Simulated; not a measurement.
# GaSi (doublet): PBE, BLYP, r2SCAN, B97M-V, PBE0, B3LYP, wB97M-V over vertical spin and charge gaps, def2-QZVPP

How well do these functionals follow the top wave-function level for GaSi (doublet) over vertical spin and charge gaps?

Method: def2-QZVPP, all electrons in the functionals; program: unnamed code, Gaussian basis.

The runs, in order: PBE, BLYP, r2SCAN, B97M-V, PBE0, B3LYP, wB97M-V, at charge 0, doublet; charge 0, quartet; charge 1, singlet; charge 1, triplet.

8 further runs of the same task are left out: 8 set aside as unsound or not needed.

## Step 1: The geometry

The geometry is a PBE0/def2-TZVP stationary point (not a proven minimum). No spin-orbit coupling is included. The filled d shell of Ga may be among the frozen orbitals whatever the setting's name suggests; the logs give the count.

2 atoms, charge 0, spin multiplicity 2.

Atoms are counted from 1 here; the program's logs count them from 0.

Bond lengths: Si1–Ga2 2.402 Å.

No dispersion term is added; B97M-V, wB97M-V hold VV10 nonlocal correlation. B3LYP takes the VWN-RPA correlation.

The geometry shown and the zero of energy belong to the point charge 0, doublet. The yardstick, RCCSD(T), and other wave-function levels (R restricted, U unrestricted, valence and pair active spaces) come from earlier runs.

## Step 2: PBE, charge 0, doublet

The input, in.yaml:

```yaml
crystal:
  periodic: [false, false, false]
  atoms:
    - {symbol: Si, position_ang: [0.000000, 0.000000, 0.000000]}
    - {symbol: Ga, position_ang: [0.000000, 0.000000, 2.402100]}
basis:
  gaussian: {orbitals: "def2-QZVPP.json"}
magnetization: {spin_polarized: true, initial_magnetization: 1}
hamiltonian: {xc: {name: PBE}}
output: {orbitals: {seedname: orbitals}}
```

On the command line:

```console
> dft run in.yaml --threads 1 --pin off --events-out ev --progress --plain --max-ram 2393MiB
```

The program printed, shortened:

```text
Functional definition: PBE
  name "PBE"
  cite "Perdew, Burke & Ernzerhof, Phys. Rev. Lett. 77, 3865 (1996) doi:10.1103/PhysRevLett.77.3865"
  parent pbe
[...]
862 factors; their error is unknown
[...]
mean field -60242.77684849 eV, -2213.8812151614 hartree, gradient 3.1e-6 eV, S^2 1.767391; 13 other end points of the search recorded, 0 dependent functions left out
reference -60242.77688199 eV, -2213.8812163925 hartree; 23, 22 occupied and 136, 137 virtual orbitals, 862 factors
Total energy: -60242.77688199 eV, -2213.8812163925 hartree
```

Wall time 37 s (1 thread of Arm Neoverse V1, shared host); peak memory 0.36 GiB.

From the report: ⟨S²⟩ of the determinant 1.767 (pure doublet: 0.75). The determinant is far from a pure spin state, so its energy mixes those of several spin states (harmless only where they are near-degenerate, as at dissociation).

## Step 3: PBE, charge 0, quartet

Edit in.yaml of step 2 so:

```diff
@@ -7,3 +7,3 @@
   gaussian: {orbitals: "def2-QZVPP.json"}
-magnetization: {spin_polarized: true, initial_magnetization: 1}
+magnetization: {spin_polarized: true, initial_magnetization: 3}
 hamiltonian: {xc: {name: PBE}}
```

Same command.

The program printed, shortened:

```text
Functional definition: PBE
  name "PBE"
  cite "Perdew, Burke & Ernzerhof, Phys. Rev. Lett. 77, 3865 (1996) doi:10.1103/PhysRevLett.77.3865"
  parent pbe
[...]
862 factors; their error is unknown
[...]
mean field -60243.10520080 eV, -2213.8932818862 hartree, gradient 2.3e-5 eV, S^2 3.751678; 0 other end points of the search recorded, 0 dependent functions left out
reference -60243.10523731 eV, -2213.8932832279 hartree; 24, 21 occupied and 135, 138 virtual orbitals, 862 factors
Total energy: -60243.10523731 eV, -2213.8932832279 hartree
```

It took 3.4 s on 1 thread of Arm Neoverse V1, shared host.

From the report: ⟨S²⟩ of the determinant 3.752 (pure quartet: 3.75).

From charge 0, doublet: -31.7 kJ/mol.

## Step 4: PBE, charge 1, singlet

Edit in.yaml of step 3 so:

```diff
@@ -7,3 +7,4 @@
   gaussian: {orbitals: "def2-QZVPP.json"}
-magnetization: {spin_polarized: true, initial_magnetization: 3}
+total_charge: 1
+magnetization: {spin_polarized: true, initial_magnetization: 0}
 hamiltonian: {xc: {name: PBE}}
```

Launched as before.

The program printed, shortened:

```text
Functional definition: PBE
  name "PBE"
  cite "Perdew, Burke & Ernzerhof, Phys. Rev. Lett. 77, 3865 (1996) doi:10.1103/PhysRevLett.77.3865"
  parent pbe
[...]
862 factors; their error is unknown
[...]
mean field -60235.12340805 eV, -2213.5999564129 hartree, gradient 3.3e-6 eV, S^2 1.011743; 19 other end points of the search recorded, 0 dependent functions left out
reference -60235.12344942 eV, -2213.5999579332 hartree; 22, 22 occupied and 137, 137 virtual orbitals, 862 factors
Total energy: -60235.12344942 eV, -2213.5999579332 hartree
```

Run time: 64 s. Hardware: 1 thread of Arm Neoverse V1, shared host; peak memory 0.36 GiB.

From the report: ⟨S²⟩ of the determinant 1.012 (pure singlet: 0.00). The determinant is far from a pure spin state, so its energy mixes those of several spin states (harmless only where they are near-degenerate, as at dissociation).

From charge 0, doublet: +738.4 kJ/mol.

## Step 5: PBE, charge 1, triplet

Edit in.yaml of step 4 so:

```diff
@@ -8,3 +8,3 @@
 total_charge: 1
-magnetization: {spin_polarized: true, initial_magnetization: 0}
+magnetization: {spin_polarized: true, initial_magnetization: 2}
 hamiltonian: {xc: {name: PBE}}
```

Launched as before.

The program printed, shortened:

```text
Functional definition: PBE
  name "PBE"
  cite "Perdew, Burke & Ernzerhof, Phys. Rev. Lett. 77, 3865 (1996) doi:10.1103/PhysRevLett.77.3865"
  parent pbe
[...]
862 factors; their error is unknown
[...]
mean field -60235.33610791 eV, -2213.6077729884 hartree, gradient 2.0e-6 eV, S^2 2.007345; 9 other end points of the search recorded, 0 dependent functions left out
reference -60235.33615251 eV, -2213.6077746275 hartree; 23, 21 occupied and 136, 138 virtual orbitals, 862 factors
Total energy: -60235.33615251 eV, -2213.6077746275 hartree
```

Wall time 39 s (1 thread of Arm Neoverse V1, shared host); peak memory 0.32 GiB.

From the report: ⟨S²⟩ of the determinant 2.007 (pure triplet: 2.00).

From charge 0, doublet: +717.9 kJ/mol.

## Step 6: BLYP, charge 0, doublet

The input, in.yaml:

```yaml
crystal:
  periodic: [false, false, false]
  atoms:
    - {symbol: Si, position_ang: [0.000000, 0.000000, 0.000000]}
    - {symbol: Ga, position_ang: [0.000000, 0.000000, 2.402100]}
basis:
  gaussian: {orbitals: "def2-QZVPP.json"}
magnetization: {spin_polarized: true, initial_magnetization: 1}
hamiltonian: {xc: {name: BLYP}}
```

Same command.

The program printed, shortened:

```text
Functional definition: BLYP
  name "BLYP"
  cite "Becke, Phys. Rev. A 38, 3098 (1988) doi:10.1103/PhysRevA.38.3098"
  cite "Lee, Yang & Parr, Phys. Rev. B 37, 785 (1988) doi:10.1103/PhysRevB.37.785"
[...]
862 factors; their error is unknown
[...]
mean field -60256.90732307 eV, -2214.4005005242 hartree, gradient 4.5e-6 eV, S^2 1.761988; 14 other end points of the search recorded, 0 dependent functions left out
reference -60256.90755544 eV, -2214.4005090633 hartree; 23, 22 occupied and 136, 137 virtual orbitals, 862 factors
Total energy: -60256.90755544 eV, -2214.4005090633 hartree
```

It took 50 s on 1 thread of Arm Neoverse V1, shared host; peak memory 0.36 GiB.

From the report: ⟨S²⟩ of the determinant 1.762 (pure doublet: 0.75). The determinant is far from a pure spin state, so its energy mixes those of several spin states (harmless only where they are near-degenerate, as at dissociation).

## Step 7: BLYP, charge 0, quartet

Edit in.yaml of step 6 so:

```diff
@@ -7,3 +7,3 @@
   gaussian: {orbitals: "def2-QZVPP.json"}
-magnetization: {spin_polarized: true, initial_magnetization: 1}
+magnetization: {spin_polarized: true, initial_magnetization: 3}
 hamiltonian: {xc: {name: BLYP}}
```

Launched as before.

The program printed, shortened:

```text
Functional definition: BLYP
  name "BLYP"
  cite "Becke, Phys. Rev. A 38, 3098 (1988) doi:10.1103/PhysRevA.38.3098"
  cite "Lee, Yang & Parr, Phys. Rev. B 37, 785 (1988) doi:10.1103/PhysRevB.37.785"
[...]
862 factors; their error is unknown
[...]
mean field -60257.16542412 eV, -2214.4099855627 hartree, gradient 2.0e-5 eV, S^2 3.751346; 0 other end points of the search recorded, 0 dependent functions left out
reference -60257.16565910 eV, -2214.4099941981 hartree; 24, 21 occupied and 135, 138 virtual orbitals, 862 factors
Total energy: -60257.16565910 eV, -2214.4099941981 hartree
```

Wall time 3.8 s (1 thread of Arm Neoverse V1, shared host).

From the report: ⟨S²⟩ of the determinant 3.751 (pure quartet: 3.75).

From charge 0, doublet: -24.9 kJ/mol.

## Step 8: BLYP, charge 1, singlet

Edit in.yaml of step 7 so:

```diff
@@ -7,3 +7,4 @@
   gaussian: {orbitals: "def2-QZVPP.json"}
-magnetization: {spin_polarized: true, initial_magnetization: 3}
+total_charge: 1
+magnetization: {spin_polarized: true, initial_magnetization: 0}
 hamiltonian: {xc: {name: BLYP}}
```

The command is unchanged.

The program printed, shortened:

```text
Functional definition: BLYP
  name "BLYP"
  cite "Becke, Phys. Rev. A 38, 3098 (1988) doi:10.1103/PhysRevA.38.3098"
  cite "Lee, Yang & Parr, Phys. Rev. B 37, 785 (1988) doi:10.1103/PhysRevB.37.785"
[...]
862 factors; their error is unknown
[...]
mean field -60249.48980973 eV, -2214.1279119367 hartree, gradient 9.0e-6 eV, S^2 1.009541; 18 other end points of the search recorded, 0 dependent functions left out
reference -60249.49007202 eV, -2214.1279215756 hartree; 22, 22 occupied and 137, 137 virtual orbitals, 862 factors
Total energy: -60249.49007202 eV, -2214.1279215756 hartree
```

It took 67 s on 1 thread of Arm Neoverse V1, shared host; peak memory 0.36 GiB.

From the report: ⟨S²⟩ of the determinant 1.010 (pure singlet: 0.00). The determinant is far from a pure spin state, so its energy mixes those of several spin states (harmless only where they are near-degenerate, as at dissociation).

From charge 0, doublet: +715.7 kJ/mol.

## Step 9: BLYP, charge 1, triplet

Edit in.yaml of step 8 so:

```diff
@@ -8,3 +8,3 @@
 total_charge: 1
-magnetization: {spin_polarized: true, initial_magnetization: 0}
+magnetization: {spin_polarized: true, initial_magnetization: 2}
 hamiltonian: {xc: {name: BLYP}}
```

Same command.

The program printed, shortened:

```text
Functional definition: BLYP
  name "BLYP"
  cite "Becke, Phys. Rev. A 38, 3098 (1988) doi:10.1103/PhysRevA.38.3098"
  cite "Lee, Yang & Parr, Phys. Rev. B 37, 785 (1988) doi:10.1103/PhysRevB.37.785"
[...]
862 factors; their error is unknown
[...]
mean field -60249.64079953 eV, -2214.1334607095 hartree, gradient 7.7e-6 eV, S^2 2.004096; 9 other end points of the search recorded, 0 dependent functions left out
reference -60249.64106423 eV, -2214.1334704370 hartree; 23, 21 occupied and 136, 138 virtual orbitals, 862 factors
Total energy: -60249.64106423 eV, -2214.1334704370 hartree
```

Run time: 24 s. Hardware: 1 thread of Arm Neoverse V1, shared host; peak memory 0.32 GiB.

From the report: ⟨S²⟩ of the determinant 2.004 (pure triplet: 2.00).

From charge 0, doublet: +701.1 kJ/mol.

## Step 10: r2SCAN, charge 0, doublet

The input, in.yaml:

```yaml
crystal:
  periodic: [false, false, false]
  atoms:
    - {symbol: Si, position_ang: [0.000000, 0.000000, 0.000000]}
    - {symbol: Ga, position_ang: [0.000000, 0.000000, 2.402100]}
basis:
  gaussian: {orbitals: "def2-QZVPP.json"}
magnetization: {spin_polarized: true, initial_magnetization: 1}
hamiltonian: {xc: {name: r2SCAN}}
```

Launched as before.

The program printed, shortened:

```text
Functional definition: r2SCAN
  name "r2SCAN"
  cite "Furness, Kaplan, Ning, Perdew & Sun, J. Phys. Chem. Lett. 11, 8208 (2020) doi:10.1021/acs.jpclett.0c02405"
  cite "Furness, Kaplan, Ning, Perdew & Sun, J. Phys. Chem. Lett. 11, 9248 (2020) doi:10.1021/acs.jpclett.0c03077"
  parent r2scan
[...]
862 factors; their error is unknown
[...]
mean field -60253.45234346 eV, -2214.2735323654 hartree, gradient 4.4e-6 eV, S^2 1.792951; 11 other end points of the search recorded, 0 dependent functions left out
reference -60253.45236216 eV, -2214.2735330526 hartree; 23, 22 occupied and 136, 137 virtual orbitals, 862 factors
Total energy: -60253.45236216 eV, -2214.2735330526 hartree
```

It took 2 min on 1 thread of Arm Neoverse V1, shared host; peak memory 0.41 GiB.

From the report: ⟨S²⟩ of the determinant 1.793 (pure doublet: 0.75). The determinant is far from a pure spin state, so its energy mixes those of several spin states (harmless only where they are near-degenerate, as at dissociation).

## Step 11: r2SCAN, charge 0, quartet

Edit in.yaml of step 10 so:

```diff
@@ -7,3 +7,3 @@
   gaussian: {orbitals: "def2-QZVPP.json"}
-magnetization: {spin_polarized: true, initial_magnetization: 1}
+magnetization: {spin_polarized: true, initial_magnetization: 3}
 hamiltonian: {xc: {name: r2SCAN}}
```

Launched as before.

The program printed, shortened:

```text
Functional definition: r2SCAN
  name "r2SCAN"
  cite "Furness, Kaplan, Ning, Perdew & Sun, J. Phys. Chem. Lett. 11, 8208 (2020) doi:10.1021/acs.jpclett.0c02405"
  cite "Furness, Kaplan, Ning, Perdew & Sun, J. Phys. Chem. Lett. 11, 9248 (2020) doi:10.1021/acs.jpclett.0c03077"
  parent r2scan
[...]
862 factors; their error is unknown
[...]
mean field -60253.68492001 eV, -2214.2820793958 hartree, gradient 1.4e-5 eV, S^2 3.753644; 0 other end points of the search recorded, 0 dependent functions left out
reference -60253.68493814 eV, -2214.2820800619 hartree; 24, 21 occupied and 135, 138 virtual orbitals, 862 factors
Total energy: -60253.68493814 eV, -2214.2820800619 hartree
```

Run time: 11 s. Hardware: 1 thread of Arm Neoverse V1, shared host; peak memory 0.31 GiB.

From the report: ⟨S²⟩ of the determinant 3.754 (pure quartet: 3.75).

From charge 0, doublet: -22.4 kJ/mol.

## Step 12: r2SCAN, charge 1, singlet

Edit in.yaml of step 11 so:

```diff
@@ -7,3 +7,4 @@
   gaussian: {orbitals: "def2-QZVPP.json"}
-magnetization: {spin_polarized: true, initial_magnetization: 3}
+total_charge: 1
+magnetization: {spin_polarized: true, initial_magnetization: 0}
 hamiltonian: {xc: {name: r2SCAN}}
```

The command is unchanged.

The program printed, shortened:

```text
Functional definition: r2SCAN
  name "r2SCAN"
  cite "Furness, Kaplan, Ning, Perdew & Sun, J. Phys. Chem. Lett. 11, 8208 (2020) doi:10.1021/acs.jpclett.0c02405"
  cite "Furness, Kaplan, Ning, Perdew & Sun, J. Phys. Chem. Lett. 11, 9248 (2020) doi:10.1021/acs.jpclett.0c03077"
  parent r2scan
[...]
862 factors; their error is unknown
[...]
mean field -60245.62037544 eV, -2213.9857128493 hartree, gradient 5.4e-6 eV, S^2 1.021398; 14 other end points of the search recorded, 0 dependent functions left out
reference -60245.62039437 eV, -2213.9857135447 hartree; 22, 22 occupied and 137, 137 virtual orbitals, 862 factors
Total energy: -60245.62039437 eV, -2213.9857135447 hartree
```

Wall time 2.6 min (1 thread of Arm Neoverse V1, shared host); peak memory 0.41 GiB.

From the report: ⟨S²⟩ of the determinant 1.021 (pure singlet: 0.00). The determinant is far from a pure spin state, so its energy mixes those of several spin states (harmless only where they are near-degenerate, as at dissociation).

From charge 0, doublet: +755.7 kJ/mol.

## Step 13: r2SCAN, charge 1, triplet

Edit in.yaml of step 12 so:

```diff
@@ -8,3 +8,3 @@
 total_charge: 1
-magnetization: {spin_polarized: true, initial_magnetization: 0}
+magnetization: {spin_polarized: true, initial_magnetization: 2}
 hamiltonian: {xc: {name: r2SCAN}}
```

Same command.

The program printed, shortened:

```text
Functional definition: r2SCAN
  name "r2SCAN"
  cite "Furness, Kaplan, Ning, Perdew & Sun, J. Phys. Chem. Lett. 11, 8208 (2020) doi:10.1021/acs.jpclett.0c02405"
  cite "Furness, Kaplan, Ning, Perdew & Sun, J. Phys. Chem. Lett. 11, 9248 (2020) doi:10.1021/acs.jpclett.0c03077"
  parent r2scan
[...]
862 factors; their error is unknown
[...]
mean field -60245.77744548 eV, -2213.9914850669 hartree, gradient 2.7e-6 eV, S^2 2.016999; 8 other end points of the search recorded, 0 dependent functions left out
reference -60245.77746424 eV, -2213.9914857563 hartree; 23, 21 occupied and 136, 138 virtual orbitals, 862 factors
Total energy: -60245.77746424 eV, -2213.9914857563 hartree
```

Wall time 58 s (1 thread of Arm Neoverse V1, shared host); peak memory 0.37 GiB.

From the report: ⟨S²⟩ of the determinant 2.017 (pure triplet: 2.00).

From charge 0, doublet: +740.5 kJ/mol.

## Step 14: B97M-V, charge 0, doublet

The input, in.yaml:

```yaml
crystal:
  periodic: [false, false, false]
  atoms:
    - {symbol: Si, position_ang: [0.000000, 0.000000, 0.000000]}
    - {symbol: Ga, position_ang: [0.000000, 0.000000, 2.402100]}
basis:
  gaussian: {orbitals: "def2-QZVPP.json"}
magnetization: {spin_polarized: true, initial_magnetization: 1}
hamiltonian: {xc: {name: B97M-V}}
```

Launched as before.

The program printed, shortened:

```text
Functional definition: B97M-V
  name "B97M-V"
  cite "Mardirossian & Head-Gordon, J. Chem. Phys. 142, 074111 (2015) doi:10.1063/1.4907719"
  cite "Becke, J. Chem. Phys. 107, 8554 (1997) doi:10.1063/1.475007"
  cite "Vydrov & Van Voorhis, J. Chem. Phys. 133, 244103 (2010) doi:10.1063/1.3521275"
  # Of w^i u^j: cxij and so on, Table III.
[...]
  gx(w, u) = cx00 + cx01*u + cx02*u^2 + (cx10 + cx11*u)*w
[...]
  gos(w, u) = cos00 + cos01*u + cos03*u^3 + cos10*w + cos32*w^3*u^2
[...]
      + integral(e_c_pw_mod_opposite_spin*gos(b97_w_opposite, b97_u_opposite)) + vv10(b, c)
862 factors; their error is unknown
[...]
mean field -60242.12962055 eV, -2213.8574299732 hartree, gradient 7.3e-6 eV, S^2 1.765705; 12 other end points of the search recorded, 0 dependent functions left out
reference -60242.12966938 eV, -2213.8574317677 hartree; 23, 22 occupied and 136, 137 virtual orbitals, 862 factors
Total energy: -60242.12966938 eV, -2213.8574317677 hartree
```

Wall time 2.4 min (1 thread of Arm Neoverse V1, shared host); peak memory 0.49 GiB.

From the report: ⟨S²⟩ of the determinant 1.766 (pure doublet: 0.75). The determinant is far from a pure spin state, so its energy mixes those of several spin states (harmless only where they are near-degenerate, as at dissociation).

## Step 15: B97M-V, charge 0, quartet

Edit in.yaml of step 14 so:

```diff
@@ -7,3 +7,3 @@
   gaussian: {orbitals: "def2-QZVPP.json"}
-magnetization: {spin_polarized: true, initial_magnetization: 1}
+magnetization: {spin_polarized: true, initial_magnetization: 3}
 hamiltonian: {xc: {name: B97M-V}}
```

Launched as before.

The program printed, shortened:

```text
Functional definition: B97M-V
  name "B97M-V"
  cite "Mardirossian & Head-Gordon, J. Chem. Phys. 142, 074111 (2015) doi:10.1063/1.4907719"
  cite "Becke, J. Chem. Phys. 107, 8554 (1997) doi:10.1063/1.475007"
  cite "Vydrov & Van Voorhis, J. Chem. Phys. 133, 244103 (2010) doi:10.1063/1.3521275"
  # Of w^i u^j: cxij and so on, Table III.
[...]
  gx(w, u) = cx00 + cx01*u + cx02*u^2 + (cx10 + cx11*u)*w
[...]
  gos(w, u) = cos00 + cos01*u + cos03*u^3 + cos10*w + cos32*w^3*u^2
[...]
      + integral(e_c_pw_mod_opposite_spin*gos(b97_w_opposite, b97_u_opposite)) + vv10(b, c)
862 factors; their error is unknown
[...]
mean field -60242.48430150 eV, -2213.8704642575 hartree, gradient 6.5e-5 eV, S^2 3.754095; 0 other end points of the search recorded, 0 dependent functions left out
reference -60242.48435370 eV, -2213.8704661761 hartree; 24, 21 occupied and 135, 138 virtual orbitals, 862 factors
Total energy: -60242.48435370 eV, -2213.8704661761 hartree
```

Wall time 13 s (1 thread of Arm Neoverse V1, shared host); peak memory 0.28 GiB.

From the report: ⟨S²⟩ of the determinant 3.754 (pure quartet: 3.75).

From charge 0, doublet: -34.2 kJ/mol.

## Step 16: B97M-V, charge 1, singlet

Edit in.yaml of step 15 so:

```diff
@@ -7,3 +7,4 @@
   gaussian: {orbitals: "def2-QZVPP.json"}
-magnetization: {spin_polarized: true, initial_magnetization: 3}
+total_charge: 1
+magnetization: {spin_polarized: true, initial_magnetization: 0}
 hamiltonian: {xc: {name: B97M-V}}
```

The command is unchanged.

The program printed, shortened:

```text
Functional definition: B97M-V
  name "B97M-V"
  cite "Mardirossian & Head-Gordon, J. Chem. Phys. 142, 074111 (2015) doi:10.1063/1.4907719"
  cite "Becke, J. Chem. Phys. 107, 8554 (1997) doi:10.1063/1.475007"
  cite "Vydrov & Van Voorhis, J. Chem. Phys. 133, 244103 (2010) doi:10.1063/1.3521275"
  # Of w^i u^j: cxij and so on, Table III.
[...]
  gx(w, u) = cx00 + cx01*u + cx02*u^2 + (cx10 + cx11*u)*w
[...]
  gos(w, u) = cos00 + cos01*u + cos03*u^3 + cos10*w + cos32*w^3*u^2
[...]
      + integral(e_c_pw_mod_opposite_spin*gos(b97_w_opposite, b97_u_opposite)) + vv10(b, c)
862 factors; their error is unknown
[...]
mean field -60234.49178573 eV, -2213.5767447205 hartree, gradient 4.8e-6 eV, S^2 1.013787; 21 other end points of the search recorded, 0 dependent functions left out
reference -60234.49184472 eV, -2213.5767468886 hartree; 22, 22 occupied and 137, 137 virtual orbitals, 862 factors
Total energy: -60234.49184472 eV, -2213.5767468886 hartree
```

Run time: 4.7 min. Hardware: 1 thread of Arm Neoverse V1, shared host; peak memory 0.48 GiB.

From the report: ⟨S²⟩ of the determinant 1.014 (pure singlet: 0.00). The determinant is far from a pure spin state, so its energy mixes those of several spin states (harmless only where they are near-degenerate, as at dissociation).

From charge 0, doublet: +736.9 kJ/mol.

## Step 17: B97M-V, charge 1, triplet

Edit in.yaml of step 16 so:

```diff
@@ -8,3 +8,3 @@
 total_charge: 1
-magnetization: {spin_polarized: true, initial_magnetization: 0}
+magnetization: {spin_polarized: true, initial_magnetization: 2}
 hamiltonian: {xc: {name: B97M-V}}
```

Launched as before.

The program printed, shortened:

```text
Functional definition: B97M-V
  name "B97M-V"
  cite "Mardirossian & Head-Gordon, J. Chem. Phys. 142, 074111 (2015) doi:10.1063/1.4907719"
  cite "Becke, J. Chem. Phys. 107, 8554 (1997) doi:10.1063/1.475007"
  cite "Vydrov & Van Voorhis, J. Chem. Phys. 133, 244103 (2010) doi:10.1063/1.3521275"
  # Of w^i u^j: cxij and so on, Table III.
[...]
  gx(w, u) = cx00 + cx01*u + cx02*u^2 + (cx10 + cx11*u)*w
[...]
  gos(w, u) = cos00 + cos01*u + cos03*u^3 + cos10*w + cos32*w^3*u^2
[...]
      + integral(e_c_pw_mod_opposite_spin*gos(b97_w_opposite, b97_u_opposite)) + vv10(b, c)
862 factors; their error is unknown
[...]
mean field -60234.72635531 eV, -2213.5853649939 hartree, gradient 8.6e-6 eV, S^2 2.007420; 8 other end points of the search recorded, 0 dependent functions left out
reference -60234.72641789 eV, -2213.5853672936 hartree; 23, 21 occupied and 136, 138 virtual orbitals, 862 factors
Total energy: -60234.72641789 eV, -2213.5853672936 hartree
```

Wall time 80 s (1 thread of Arm Neoverse V1, shared host); peak memory 0.43 GiB.

From the report: ⟨S²⟩ of the determinant 2.007 (pure triplet: 2.00).

From charge 0, doublet: +714.3 kJ/mol.

[end of part 1 of 2]
